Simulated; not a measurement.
# Cs2NaLaCl6: relaxation and properties, part 2 of 4

This session takes Cs2NaLaCl6 and sets out to find the equilibrium cell and see whether it has a gap, which orbitals make up the states near it and how charge is shared.

DFT LDA, scalar-relativistic, plane waves, PAW. The steps go on from the part before.

## Step 3: Full relaxation

input.yaml: that of step 2 with these lines changed.

```diff
@@ -23,3 +23,3 @@
 scf:
-  occupations: { method: gaussian, width: 0.1 }
+  occupations: { method: gaussian, width: 0.02 }
 output:
@@ -28 +28,6 @@
   eigenvalues: true
+relax:
+  adjacent_minimum: "off"
+  f_tol: 0.005
+  max_steps: 80
+  cell: { stress_tol: 0.05 }
```

Started as:

```console
dft run input.yaml --threads 4 --pin off --max-ram 10240MiB --backend cpu --events-out ev --progress --plain --runs-dir out
```

Log:

```text
Warning: RAYON_NUM_THREADS=4 ignored (pool sized by the plan → 4); use --threads N
Engine: dft, x86_64-unknown-linux-gnu
[... 6 set-up lines as earlier in the session ...]
  exchange = slater_x
  correlation = pw_c
Crystal: 10 atoms, lattice volume = 347.397 Å³
Basis set: ecut = 420 eV, 6855 PW (Γ)
Bands: 50, of which v1, the nominal top of the filled ones, is band 40 counted from 1 (39 counted from 0)
[... 1 set-up line as earlier in the session ...]
Space group: Fm-3m (ITA 225), of the structure as read, at distance tolerance 7.0e-5 Å
k-points: 8 of 64
Non-local potential: Cs, projectors of the file, l = 0: 3, l = 1: 2, l = 2: 2, l = 3: 2
Non-local potential: Na, projectors of the file, l = 0: 3, l = 1: 2, l = 2: 1
Non-local potential: La, projectors of the file, l = 0: 3, l = 1: 2, l = 2: 2, l = 3: 3
Non-local potential: Cl, projectors of the file, l = 0: 2, l = 1: 2, l = 2: 2
PAW form: soft (Blöchl's): semilocal exchange-correlation on the pseudo side does not see the compensation charge
PAW frozen core: Cs, regenerated for the run's functional, and the local potential with it (the file was generated under x = pbe(κ = 0.804, μ = 0.2195149727645171), c = pbe(β = 0.06672455060314922))
PAW frozen core: Na, regenerated for the run's functional, and the local potential with it (the file was generated under x = pbe(κ = 0.804, μ = 0.2195149727645171), c = pbe(β = 0.06672455060314922))
PAW frozen core: La, regenerated for the run's functional, and the local potential with it (the file was generated under x = pbe(κ = 0.804, μ = 0.2195149727645171), c = pbe(β = 0.06672455060314922))
PAW frozen core: Cl, regenerated for the run's functional, and the local potential with it (the file was generated under x = pbe(κ = 0.804, μ = 0.2195149727645171), c = pbe(β = 0.06672455060314922))
PAW one-centre angular grid: Cs, 194 points (default); XC on 64 Gauss nodes
PAW one-centre angular grid: Na, 110 points (default); XC on 64 Gauss nodes
PAW one-centre angular grid: La, 590 points (default); XC on 64 Gauss nodes
PAW one-centre angular grid: Cl, 110 points (default); XC on 64 Gauss nodes
Initial density: superposition of atomic densities (neutral atoms: chi_scale 0, normalization atom), corrected by the library's trained network
Initial wavefunctions: pseudopotential atomic-orbital guess
Functional: x = slater, c = lda
SCF iter   1: F=—  HF=-24837.982456 eV  |F-HF|=—  |Δ(HF+E_count)|=         —  Δρ=5.63e-3  dr2=1.25e-1  ethr=1.77e-3  ⟨swp⟩=9.1  Hψ=1567  notcnv=0
preconditioner: auto → Resta (q_TF=auto, 2.136 Å⁻¹)  ε∞=3.7  [insulator: Δε(μ)=4.300 eV  Ē_g=9.764 eV  σ=0.020 eV  W_gap=1.00  n_scr=58 (ndim 8)  ℏωp=16.2 eV  f_vac=0.048  D(μ)=0.00/eV (n_scr^D=0)  ε∞_Penn≈3.7]
SCF iter   2: F=—  HF=-24837.948783 eV  |F-HF|=—  |Δ(HF+E_count)|=   3.37e-2  Δρ=2.59e-3  dr2=2.23e-2  ethr=1.56e-4  ⟨swp⟩=3.0  Hψ=880  notcnv=0  defer=23
SCF iter   3: F=—  HF=-24837.942712 eV  |F-HF|=—  |Δ(HF+E_count)|=   6.07e-3  Δρ=7.93e-4  dr2=2.52e-3  ethr=2.78e-5  ⟨swp⟩=2.4  Hψ=690  notcnv=0  defer=23
SCF iter   4: F=—  HF=-24837.942223 eV  |F-HF|=—  |Δ(HF+E_count)|=   4.89e-4  Δρ=1.55e-4  dr2=1.14e-4  ethr=3.15e-6  ⟨swp⟩=2.0  Hψ=640  notcnv=0  defer=23
SCF iter   5: F=—  HF=-24837.942239 eV  |F-HF|=—  |Δ(HF+E_count)|=   1.61e-5  Δρ=4.93e-5  dr2=1.15e-5  ethr=1.42e-7  ⟨swp⟩=2.0  Hψ=606  notcnv=0  defer=23
SCF iter   6: F=—  HF=-24837.942174 eV  |F-HF|=—  |Δ(HF+E_count)|=   6.49e-5  Δρ=1.53e-5  dr2=1.17e-6  ethr=1.44e-8  ⟨swp⟩=2.0  Hψ=694  notcnv=0  defer=23
SCF iter   7: F=—  HF=-24837.942174 eV  |F-HF|=—  |Δ(HF+E_count)|=   1.00e-7  Δρ=5.18e-6  dr2=1.30e-7  ethr=1.47e-9  ⟨swp⟩=2.6  Hψ=658  notcnv=0  defer=23
SCF iter   8: F=-24837.942174 eV  HF=-24837.942174 eV  |F-HF|=1.68e-9  |Δ(HF+E_count)|=   1.50e-8  Δρ=1.07e-6  dr2=7.00e-9  ethr=1.25e-10  ⟨swp⟩=10.0  Hψ=1608  notcnv=0
SCF 1 converged in 8 iterations: F = -24837.942174 eV  dr2 = 7.00e-9
relax step   1: F+E_penalty+E_count = -24837.94217413 eV  Δ(F+E_penalty+E_count) = +0.000e0 eV  max|allowed force component| = 1.358e-1 eV/Å  Δτ_max = 0.0000 Å  P = -2.550 GPa  Ω = 347.397 Å³  (8 SCF iters, dr2 threshold 1.00e-7 eV, accepted)
Crystal: 10 atoms, lattice volume = 324.342 Å³
Basis set: ecut = 420 eV, 6375 PW (Γ)
Initial density: handed on by an earlier stage of this run
Initial wavefunctions: those handed on with the density
iter 1 solved again at ethr=1.73e-4 eV; its pass at ethr=3.10e-3 eV (dr2=1.38e-1 eV) is discarded
SCF iter   1: F=—  HF=-24838.220757 eV  |F-HF|=—  |Δ(HF+E_count)|=         —  Δρ=3.54e-3  dr2=1.43e-1  ethr=1.73e-4  ⟨swp⟩=2.0  Hψ=1887  notcnv=0
preconditioner: auto → Resta (q_TF=auto, 2.161 Å⁻¹)  ε∞=3.8  [insulator: Δε(μ)=4.570 eV  Ē_g=10.018 eV  σ=0.020 eV  W_gap=1.00  n_scr=58 (ndim 8)  ℏωp=16.8 eV  f_vac=0.027  D(μ)=0.00/eV (n_scr^D=0)  ε∞_Penn≈3.8]
SCF iter   2: F=—  HF=-24838.183606 eV  |F-HF|=—  |Δ(HF+E_count)|=   3.72e-2  Δρ=1.34e-3  dr2=8.73e-3  ethr=1.73e-4  ⟨swp⟩=4.0  Hψ=751  notcnv=0
SCF iter   3: F=—  HF=-24838.180820 eV  |F-HF|=—  |Δ(HF+E_count)|=   2.79e-3  Δρ=6.37e-4  dr2=1.94e-3  ethr=1.09e-5  ⟨swp⟩=3.0  Hψ=780  notcnv=0
SCF iter   4: F=—  HF=-24838.179980 eV  |F-HF|=—  |Δ(HF+E_count)|=   8.40e-4  Δρ=9.56e-5  dr2=6.59e-5  ethr=2.42e-6  ⟨swp⟩=2.2  Hψ=755  notcnv=0
SCF iter   5: F=—  HF=-24838.179888 eV  |F-HF|=—  |Δ(HF+E_count)|=   9.22e-5  Δρ=3.84e-5  dr2=3.88e-6  ethr=8.24e-8  ⟨swp⟩=2.6  Hψ=663  notcnv=0
SCF iter   6: F=-24838.179888 eV  HF=-24838.179888 eV  |F-HF|=2.07e-7  |Δ(HF+E_count)|=   1.17e-7  Δρ=1.09e-5  dr2=3.86e-7  ethr=1.25e-9  ⟨swp⟩=6.4  Hψ=1722  notcnv=0
SCF 2 converged in 6 iterations: F = -24838.179888 eV  dr2 = 3.86e-7
relax step   2: F+E_penalty+E_count = -24838.17988770 eV  Δ(F+E_penalty+E_count) = -2.377e-1 eV  max|allowed force component| = 3.909e-1 eV/Å  Δτ_max = 0.0164 Å  P = -0.777 GPa  Ω = 324.342 Å³  energy of the carried Pulay correction = +2.736e-4 eV  (6 SCF iters, dr2 threshold 1.00e-6 eV, accepted)
Crystal: 10 atoms, lattice volume = 284.082 Å³
Basis set: ecut = 420 eV, 5601 PW (Γ)
iter 1 solved again at ethr=2.73e-4 eV; its pass at ethr=3.10e-3 eV (dr2=2.19e-1 eV) is discarded
SCF iter   1: F=—  HF=-24838.248159 eV  |F-HF|=—  |Δ(HF+E_count)|=         —  Δρ=6.12e-3  dr2=2.30e-1  ethr=2.73e-4  ⟨swp⟩=1.4  Hψ=1888  notcnv=0
preconditioner: auto → Resta (q_TF=auto, 2.209 Å⁻¹)  ε∞=4.1  [insulator: Δε(μ)=4.553 eV  Ē_g=10.086 eV  σ=0.020 eV  W_gap=1.00  n_scr=58 (ndim 8)  ℏωp=17.9 eV  f_vac=0.012  D(μ)=0.00/eV (n_scr^D=0)  ε∞_Penn≈4.1]
SCF iter   2: F=—  HF=-24838.189998 eV  |F-HF|=—  |Δ(HF+E_count)|=   5.82e-2  Δρ=2.50e-3  dr2=2.02e-2  ethr=2.73e-4  ⟨swp⟩=3.0  Hψ=695  notcnv=0
SCF iter   3: F=—  HF=-24838.183537 eV  |F-HF|=—  |Δ(HF+E_count)|=   6.46e-3  Δρ=9.14e-4  dr2=2.72e-3  ethr=2.52e-5  ⟨swp⟩=2.1  Hψ=771  notcnv=0
SCF iter   4: F=—  HF=-24838.182544 eV  |F-HF|=—  |Δ(HF+E_count)|=   9.93e-4  Δρ=2.08e-4  dr2=2.15e-4  ethr=3.40e-6  ⟨swp⟩=2.0  Hψ=700  notcnv=0
SCF iter   5: F=—  HF=-24838.182398 eV  |F-HF|=—  |Δ(HF+E_count)|=   1.46e-4  Δρ=7.86e-5  dr2=1.23e-5  ethr=2.68e-7  ⟨swp⟩=2.6  Hψ=616  notcnv=0
SCF iter   6: F=-24838.182397 eV  HF=-24838.182397 eV  |F-HF|=1.80e-8  |Δ(HF+E_count)|=   1.57e-6  Δρ=2.05e-5  dr2=7.02e-7  ethr=1.25e-9  ⟨swp⟩=5.1  Hψ=2037  notcnv=0
SCF 3 converged in 6 iterations: F = -24838.182397 eV  dr2 = 7.02e-7
relax step   3: F+E_penalty+E_count = -24838.18239661 eV  Δ(F+E_penalty+E_count) = -2.509e-3 eV  max|allowed force component| = 4.237e-1 eV/Å  Δτ_max = 0.1368 Å  P = +1.450 GPa  Ω = 284.082 Å³  energy of the carried Pulay correction = +7.996e-4 eV  (6 SCF iters, dr2 threshold 1.00e-6 eV, accepted)
Crystal: 10 atoms, lattice volume = 307.498 Å³
Basis set: ecut = 420 eV, 5985 PW (Γ)
iter 1 solved again at ethr=1.19e-4 eV; its pass at ethr=3.10e-3 eV (dr2=9.56e-2 eV) is discarded
SCF iter   1: F=—  HF=-24838.350219 eV  |F-HF|=—  |Δ(HF+E_count)|=         —  Δρ=3.52e-3  dr2=9.65e-2  ethr=1.19e-4  ⟨swp⟩=2.0  Hψ=1843  notcnv=0
preconditioner: auto → Resta (q_TF=auto, 2.180 Å⁻¹)  ε∞=3.8  [insulator: Δε(μ)=5.072 eV  Ē_g=10.356 eV  σ=0.020 eV  W_gap=1.00  n_scr=58 (ndim 8)  ℏωp=17.2 eV  f_vac=0.026  D(μ)=0.00/eV (n_scr^D=0)  ε∞_Penn≈3.8]
SCF iter   2: F=—  HF=-24838.325638 eV  |F-HF|=—  |Δ(HF+E_count)|=   2.46e-2  Δρ=1.47e-3  dr2=8.27e-3  ethr=1.19e-4  ⟨swp⟩=3.0  Hψ=698  notcnv=0
SCF iter   3: F=—  HF=-24838.323181 eV  |F-HF|=—  |Δ(HF+E_count)|=   2.46e-3  Δρ=5.32e-4  dr2=1.05e-3  ethr=1.03e-5  ⟨swp⟩=2.1  Hψ=702  notcnv=0
SCF iter   4: F=—  HF=-24838.322826 eV  |F-HF|=—  |Δ(HF+E_count)|=   3.55e-4  Δρ=1.22e-4  dr2=8.40e-5  ethr=1.32e-6  ⟨swp⟩=2.0  Hψ=693  notcnv=0
SCF iter   5: F=—  HF=-24838.322740 eV  |F-HF|=—  |Δ(HF+E_count)|=   8.64e-5  Δρ=3.89e-5  dr2=4.10e-6  ethr=1.05e-7  ⟨swp⟩=2.5  Hψ=597  notcnv=0
SCF iter   6: F=-24838.322740 eV  HF=-24838.322740 eV  |F-HF|=1.06e-7  |Δ(HF+E_count)|=   2.83e-7  Δρ=1.16e-5  dr2=1.96e-7  ethr=1.25e-9  ⟨swp⟩=6.6  Hψ=1749  notcnv=0
SCF 4 converged in 6 iterations: F = -24838.322740 eV  dr2 = 1.96e-7
relax step   4: F+E_penalty+E_count = -24838.32274016 eV  Δ(F+E_penalty+E_count) = -1.403e-1 eV  max|allowed force component| = 4.953e-2 eV/Å  Δτ_max = 0.0742 Å  P = -0.301 GPa  Ω = 307.498 Å³  energy of the carried Pulay correction = +4.858e-4 eV  (6 SCF iters, dr2 threshold 1.00e-6 eV, accepted)
Crystal: 10 atoms, lattice volume = 303.602 Å³
Basis set: ecut = 420 eV, 5961 PW (Γ)
iter 1 solved again at ethr=3.23e-6 eV; its pass at ethr=3.10e-3 eV (dr2=2.59e-3 eV) is discarded
SCF iter   1: F=—  HF=-24838.329617 eV  |F-HF|=—  |Δ(HF+E_count)|=         —  Δρ=5.58e-4  dr2=2.53e-3  ethr=3.23e-6  ⟨swp⟩=2.0  Hψ=1744  notcnv=0
preconditioner: auto → Resta (q_TF=auto, 2.185 Å⁻¹)  ε∞=3.9  [insulator: Δε(μ)=4.855 eV  Ē_g=10.228 eV  σ=0.020 eV  W_gap=1.00  n_scr=58 (ndim 8)  ℏωp=17.3 eV  f_vac=0.023  D(μ)=0.00/eV (n_scr^D=0)  ε∞_Penn≈3.9]
SCF iter   2: F=—  HF=-24838.328972 eV  |F-HF|=—  |Δ(HF+E_count)|=   6.46e-4  Δρ=2.25e-4  dr2=1.95e-4  ethr=3.17e-6  ⟨swp⟩=2.2  Hψ=602  notcnv=0
SCF iter   3: F=—  HF=-24838.328834 eV  |F-HF|=—  |Δ(HF+E_count)|=   1.37e-4  Δρ=8.90e-5  dr2=3.10e-5  ethr=2.43e-7  ⟨swp⟩=2.8  Hψ=743  notcnv=0
SCF iter   4: F=—  HF=-24838.328822 eV  |F-HF|=—  |Δ(HF+E_count)|=   1.21e-5  Δρ=1.79e-5  dr2=1.82e-6  ethr=3.87e-8  ⟨swp⟩=2.9  Hψ=710  notcnv=0
SCF iter   5: F=-24838.328822 eV  HF=-24838.328822 eV  |F-HF|=8.49e-9  |Δ(HF+E_count)|=   3.49e-7  Δρ=5.76e-6  dr2=6.44e-8  ethr=2.83e-10  ⟨swp⟩=6.8  Hψ=1661  notcnv=0
SCF 5 converged in 5 iterations: F = -24838.328822 eV  dr2 = 6.44e-8
relax step   5: F+E_penalty+E_count = -24838.32882200 eV  Δ(F+E_penalty+E_count) = -6.082e-3 eV  max|allowed force component| = 1.356e-2 eV/Å  Δτ_max = 0.0095 Å  P = -0.047 GPa  Ω = 303.602 Å³  energy of the carried Pulay correction = +5.364e-4 eV  (5 SCF iters, dr2 threshold 2.27e-7 eV, accepted)
Crystal: 10 atoms, lattice volume = 302.830 Å³
iter 1 solved again at ethr=1.17e-7 eV; its pass at ethr=3.10e-3 eV (dr2=9.37e-5 eV) is discarded
SCF iter   1: F=—  HF=-24838.329153 eV  |F-HF|=—  |Δ(HF+E_count)|=         —  Δρ=1.13e-4  dr2=9.33e-5  ethr=1.17e-7  ⟨swp⟩=2.0  Hψ=1744  notcnv=0
preconditioner: auto → Resta (q_TF=auto, 2.185 Å⁻¹)  ε∞=3.9  [insulator: Δε(μ)=4.885 eV  Ē_g=10.248 eV  σ=0.020 eV  W_gap=1.00  n_scr=58 (ndim 8)  ℏωp=17.3 eV  f_vac=0.023  D(μ)=0.00/eV (n_scr^D=0)  ε∞_Penn≈3.9]
SCF iter   2: F=—  HF=-24838.329130 eV  |F-HF|=—  |Δ(HF+E_count)|=   2.28e-5  Δρ=4.68e-5  dr2=8.21e-6  ethr=1.17e-7  ⟨swp⟩=2.0  Hψ=544  notcnv=0
SCF iter   3: F=—  HF=-24838.329049 eV  |F-HF|=—  |Δ(HF+E_count)|=   8.14e-5  Δρ=1.77e-5  dr2=1.25e-6  ethr=1.03e-8  ⟨swp⟩=2.6  Hψ=710  notcnv=0
SCF iter   4: F=—  HF=-24838.329048 eV  |F-HF|=—  |Δ(HF+E_count)|=   4.26e-7  Δρ=3.99e-6  dr2=8.94e-8  ethr=1.57e-9  ⟨swp⟩=2.5  Hψ=655  notcnv=0
SCF iter   5: F=-24838.329048 eV  HF=-24838.329048 eV  |F-HF|=6.55e-11  |Δ(HF+E_count)|=   1.52e-8  Δρ=1.14e-6  dr2=2.72e-9  ethr=1.44e-11  ⟨swp⟩=5.0  Hψ=1438  notcnv=0
SCF 6 converged in 5 iterations: F = -24838.329048 eV  dr2 = 2.72e-9
relax step   6: F+E_penalty+E_count = -24838.32904837 eV  Δ(F+E_penalty+E_count) = -2.264e-4 eV  max|allowed force component| = 4.339e-4 eV/Å  Δτ_max = 0.0024 Å  P = -0.002 GPa  Ω = 302.830 Å³  energy of the carried Pulay correction = +5.465e-4 eV  (5 SCF iters, dr2 threshold 1.15e-8 eV, accepted)
Initial wavefunctions: pseudopotential atomic-orbital guess (no wavefunctions were taken with the density)
iter 1 solved again at ethr=9.24e-7 eV; its pass at ethr=3.10e-3 eV (dr2=7.39e-4 eV) is discarded
SCF iter   1: F=—  HF=-24838.328565 eV  |F-HF|=—  |Δ(HF+E_count)|=         —  Δρ=5.11e-5  dr2=8.32e-7  ethr=9.24e-7  ⟨swp⟩=3.1  Hψ=2677  notcnv=0
eigensolver tolerance schedule: the retry pair's looser diagonalisation over-reported the residual by 887.73 of it (diagonalisation noise at 0.36 of the residual, at the tolerance the schedule requests for it); recorded, not acted on — ethr = c·dr2/N_el stays at c = 1.0e-1
preconditioner: auto → Resta (q_TF=auto, 2.185 Å⁻¹)  ε∞=3.9  [insulator: Δε(μ)=4.890 eV  Ē_g=10.252 eV  σ=0.020 eV  W_gap=1.00  n_scr=58 (ndim 8)  ℏωp=17.3 eV  f_vac=0.023  D(μ)=0.00/eV (n_scr^D=0)  ε∞_Penn≈3.9]
SCF iter   2: F=—  HF=-24838.328477 eV  |F-HF|=—  |Δ(HF+E_count)|=   8.75e-5  Δρ=2.61e-5  dr2=2.15e-7  ethr=1.04e-9  ⟨swp⟩=2.5  Hψ=710  notcnv=0
SCF iter   3: F=—  HF=-24838.328478 eV  |F-HF|=—  |Δ(HF+E_count)|=   1.10e-7  Δρ=1.70e-6  dr2=2.07e-9  ethr=2.68e-10  ⟨swp⟩=1.2  Hψ=402  notcnv=0
SCF iter   4: F=—  HF=-24838.328478 eV  |F-HF|=—  |Δ(HF+E_count)|=   1.51e-9  Δρ=2.35e-7  dr2=1.05e-10  ethr=2.59e-12  ⟨swp⟩=2.9  Hψ=730  notcnv=0
SCF iter   5: F=-24838.328478 eV  HF=-24838.328478 eV  |F-HF|=7.28e-12  |Δ(HF+E_count)|=  2.55e-11  Δρ=4.59e-8  dr2=6.90e-12  ethr=1.00e-12  ⟨swp⟩=4.5  Hψ=1422  notcnv=0
SCF 7 converged in 5 iterations: F = -24838.328478 eV  dr2 = 6.90e-12
relax step   7: F+E_penalty+E_count = -24838.32847754 eV  Δ(F+E_penalty+E_count) = +5.708e-4 eV  max|allowed force component| = 4.447e-4 eV/Å  Δτ_max = 0.0000 Å  P = -0.001 GPa  Ω = 302.830 Å³  stress off target by 7.00e-4 GPa  SCF on the basis re-selected at this cell (its energy is not comparable with the rows above)  (5 SCF iters)
basis re-selected at this cell: Δ(F+E_penalty+E_count) = +5.708e-4 eV, ΔP = +0.001 GPa vs the last step (what re-selecting the basis moved, of the pressure what is left beyond the Pulay correction that the steps carried, after the strain that the cell walked since its last selection, with what the two solves' SCF thresholds leave and, on support functions, any second-order correction that the steps lacked; it is no measure of the basis error at this ecutwfc). This SCF's stress stands 7.00e-4 GPa from its target on what of the cell is left free (relax.cell.stress_tol is 5.00e-2 GPa) and its largest allowed force component is 4.45e-4 eV/Å (relax.f_tol is 5.00e-3 eV/Å): within both
SCF converged after 5 iterations
Free energy (F): -24838.328478 eV
Harris-Foulkes:  -24838.328478 eV  (|F-HF|=7.28e-12)
Internal energy: -24838.328478 eV  (E = F + TS)
E sigma→0 (E₀):  -24838.328478 eV
Fermi energy:    4.780900 eV
--- Per-component energies (eV) ---
  E_band       = -503.415164
  E_kinetic    = 1568.491262
  E_local      = -3965.154788  (includes V_loc(G=0)·N_el)
  E_nonlocal   = 464.158730
  E_hartree    = 1377.822874
  E_xc         = -1160.127268
  E_vxc        = -1182.287261  (∫ρ·V_xc dr)
  E_paw        = -19047.040055  (= ΣΔE_a)
  E_vpaw       = -144.269369  (= ΣTr[D̂ρ^β])
  E_aug_tail   = 0.000565  (compensation charges beyond the density's cutoff)
  E_ewald      = -4078.627467
  E_core_change = 2.147669  (= ΣΔE_core)
  E_smearing   = -0.000000  (= −TS)
  E_closure    = -0.000000  (closes the sum)
  Σ components = -24838.328478   (vs F -24838.328478, Δ=0.00e0)
--- Forces (eV/Å), atoms counted from 1 ---
  atom   1  Cs     0.00000000    -0.00000000    -0.00000000
  atom   2  Cs    -0.00000000     0.00000000     0.00000000
  atom   3  Na     0.00000000     0.00000000     0.00000000
  atom   4  La     0.00000000    -0.00000000    -0.00000000
  atom   5  Cl     0.00044468     0.00000000     0.00000000
  atom   6  Cl    -0.00000000    -0.00000000     0.00044468
  atom   7  Cl    -0.00044468    -0.00000000    -0.00000000
  atom   8  Cl     0.00000000     0.00044468     0.00000000
  atom   9  Cl    -0.00000000    -0.00044468    -0.00000000
  atom  10  Cl    -0.00000000     0.00000000    -0.00044468
  max |Σ_I F_I| component: 1.46e-17 eV/Å
--- Stress (GPa, compression-positive) ---
       -0.000700       0.000000      -0.000000
       -0.000000      -0.000700       0.000000
       -0.000000      -0.000000      -0.000700
  P = ⅓ Tr σ = -0.0007 GPa (-0.007 kbar)
--- Band table (eV; the first three rows and the last of 8) ---
  k-point 0: bands = ["-45.6373", "-27.4645", "-18.1767", "-18.1767", "-18.1767", "-16.6227", "-16.6086", "-11.9877", "-11.9877", "-11.9877", "-10.4281", "-10.1410", "-10.1410", "-9.3626", "-9.3626", "-9.3626", "-3.5529", "-3.5529", "-3.5529", "-3.4106", "-3.4106", "-3.4106", "-0.1138", "0.8579", "0.8579", "0.8820", "0.8820", "0.8820", "1.1482", "1.1482", "1.1482", "1.7260", "1.7260", "1.7260", "2.1105", "2.1105", "2.1105", "2.3357", "2.3357", "2.3357", "7.2260", "7.3414", "7.3414", "7.3414", "7.4142", "7.4142", "7.4142", "7.4289", "7.4289", "7.4289"]
  k-point 1: bands = ["-45.6373", "-27.4645", "-18.1767", "-18.1767", "-18.1767", "-16.6204", "-16.6104", "-12.0049", "-11.9845", "-11.9845", "-10.3531", "-10.1722", "-10.1722", "-9.4444", "-9.3313", "-9.3313", "-3.5153", "-3.5153", "-3.4663", "-3.4141", "-3.4141", "-3.3715", "0.0941", "0.6117", "0.6117", "0.7541", "0.9479", "0.9479", "0.9975", "1.4433", "1.4433", "1.5776", "1.5776", "1.7205", "1.8057", "2.0622", "2.0622", "2.2038", "2.2038", "2.2370", "7.2360", "7.3139", "7.3139", "7.3538", "7.3682", "7.4320", "7.4320", "7.6099", "7.6404", "7.6404"]
  k-point 2: bands = ["-45.6373", "-27.4645", "-18.1768", "-18.1767", "-18.1767", "-16.6152", "-16.6149", "-12.0215", "-11.9812", "-11.9812", "-10.2637", "-10.2013", "-10.2013", "-9.5411", "-9.3021", "-9.3021", "-3.4508", "-3.4508", "-3.4437", "-3.4437", "-3.3527", "-3.3527", "0.3408", "0.4758", "0.4758", "0.7089", "1.0308", "1.0478", "1.0985", "1.0985", "1.2724", "1.2724", "1.7998", "1.7998", "1.9696", "1.9696", "1.9863", "2.0278", "2.0278", "2.0377", "7.2445", "7.3076", "7.3076", "7.3538", "7.3659", "7.4495", "7.4495", "7.7666", "7.8060", "7.8060"]
  k-point 7: bands = ["-45.6373", "-27.4645", "-18.1768", "-18.1768", "-18.1767", "-16.6149", "-16.6149", "-11.9970", "-11.9906", "-11.9906", "-10.3164", "-10.2455", "-10.1618", "-9.3710", "-9.3640", "-9.3640", "-3.4133", "-3.4133", "-3.4085", "-3.4069", "-3.3593", "-3.3563", "0.0142", "0.4574", "0.6778", "0.6778", "0.8897", "1.2192", "1.2192", "1.2698", "1.4973", "1.4973", "1.5316", "1.5345", "1.6867", "1.7774", "1.8394", "1.8394", "2.1219", "2.1219", "7.2560", "7.3212", "7.3366", "7.3366", "7.3923", "7.3923", "7.4240", "7.9150", "7.9150", "8.1721"]
--- Relaxed structure (6 steps of the walk, 6 accepted, 1 SCFs on fresh bases) ---
  F+E_penalty+E_count = -24838.32847754 eV   max|allowed force component| = 4.447e-4 eV/Å   (the final SCF, on the basis selected at the relaxed cell)
  cell:  # Å, volume = 302.8296 Å³
    - [1.0127051893101827e-33, 5.329945547454072, 5.329945547454072]
    - [5.329945547454072, 9.362746132723805e-34, 5.329945547454072]
    - [5.329945547454072, 5.329945547454072, -1.2738430082238982e-35]
  atoms:
    - { symbol: Cs, position: [0.7500000000000001, 0.7500000000000001, 0.7500000000000001] }
    - { symbol: Cs, position: [0.25, 0.25, 0.25] }
    - { symbol: Na, position: [0.5, 0.5, 0.5] }
    - { symbol: La, position: [1.0104501903604729e-18, -3.8863468860018427e-19, -1.5545387544008977e-20] }
    - { symbol: Cl, position: [0.7460043875514151, 0.25399561244858493, 0.25399561244858493] }
    - { symbol: Cl, position: [0.25399561244858493, 0.25399561244858493, 0.7460043875514151] }
    - { symbol: Cl, position: [0.2539956124485847, 0.7460043875514153, 0.7460043875514153] }
    - { symbol: Cl, position: [0.25399561244858493, 0.7460043875514151, 0.25399561244858493] }
    - { symbol: Cl, position: [0.7460043875514153, 0.2539956124485847, 0.7460043875514153] }
    - { symbol: Cl, position: [0.7460043875514153, 0.7460043875514153, 0.2539956124485847] }
```

It took 54 s on 4 threads of Intel Xeon at 2.50GHz (Skylake/Cascade Lake), shared host; peak memory 0.89 GiB.

Relaxation path:

```
step  energy from step 1 (eV/cell)  largest force component (eV/Å)  pressure (GPa)  volume (Å³)
   1                        0.0000                          0.1358           -2.55       347.40
   2                       -0.2377                          0.3909           -0.78       324.34
   3                       -0.2402                          0.4237            1.45       284.08
   4                       -0.3806                          0.0495           -0.30       307.50
   5                       -0.3866                          0.0136           -0.05       303.60
   6                       -0.3869                          0.0004            0.00       302.83
   7                       -0.3863                          0.0004            0.00       302.83
```

Step 1 is the start. Step 7 repeats the geometry before it on a plane-wave basis chosen anew for that cell, so its energy need not be comparable with the rows above.

Lengths and angles in the start's conventional setting:

|  | before | after | change |
| --- | --- | --- | --- |
| a (Å) | 11.159 | 10.660 | -4.5 % |
| b (Å) | 11.159 | 10.660 | -4.5 % |
| c (Å) | 11.159 | 10.660 | -4.5 % |
| volume (Å³/atom) | 34.74 | 30.28 | -12.8 % |
| shortest distance (Å) | 2.776 | 2.622 | -5.5 % |
| space group (0.01 Å) | Fm-3m | Fm-3m | same |

The run keeps the 48 symmetry operations of the start, so it could not have lowered the symmetry.

(Continued in part 3 of 4.)
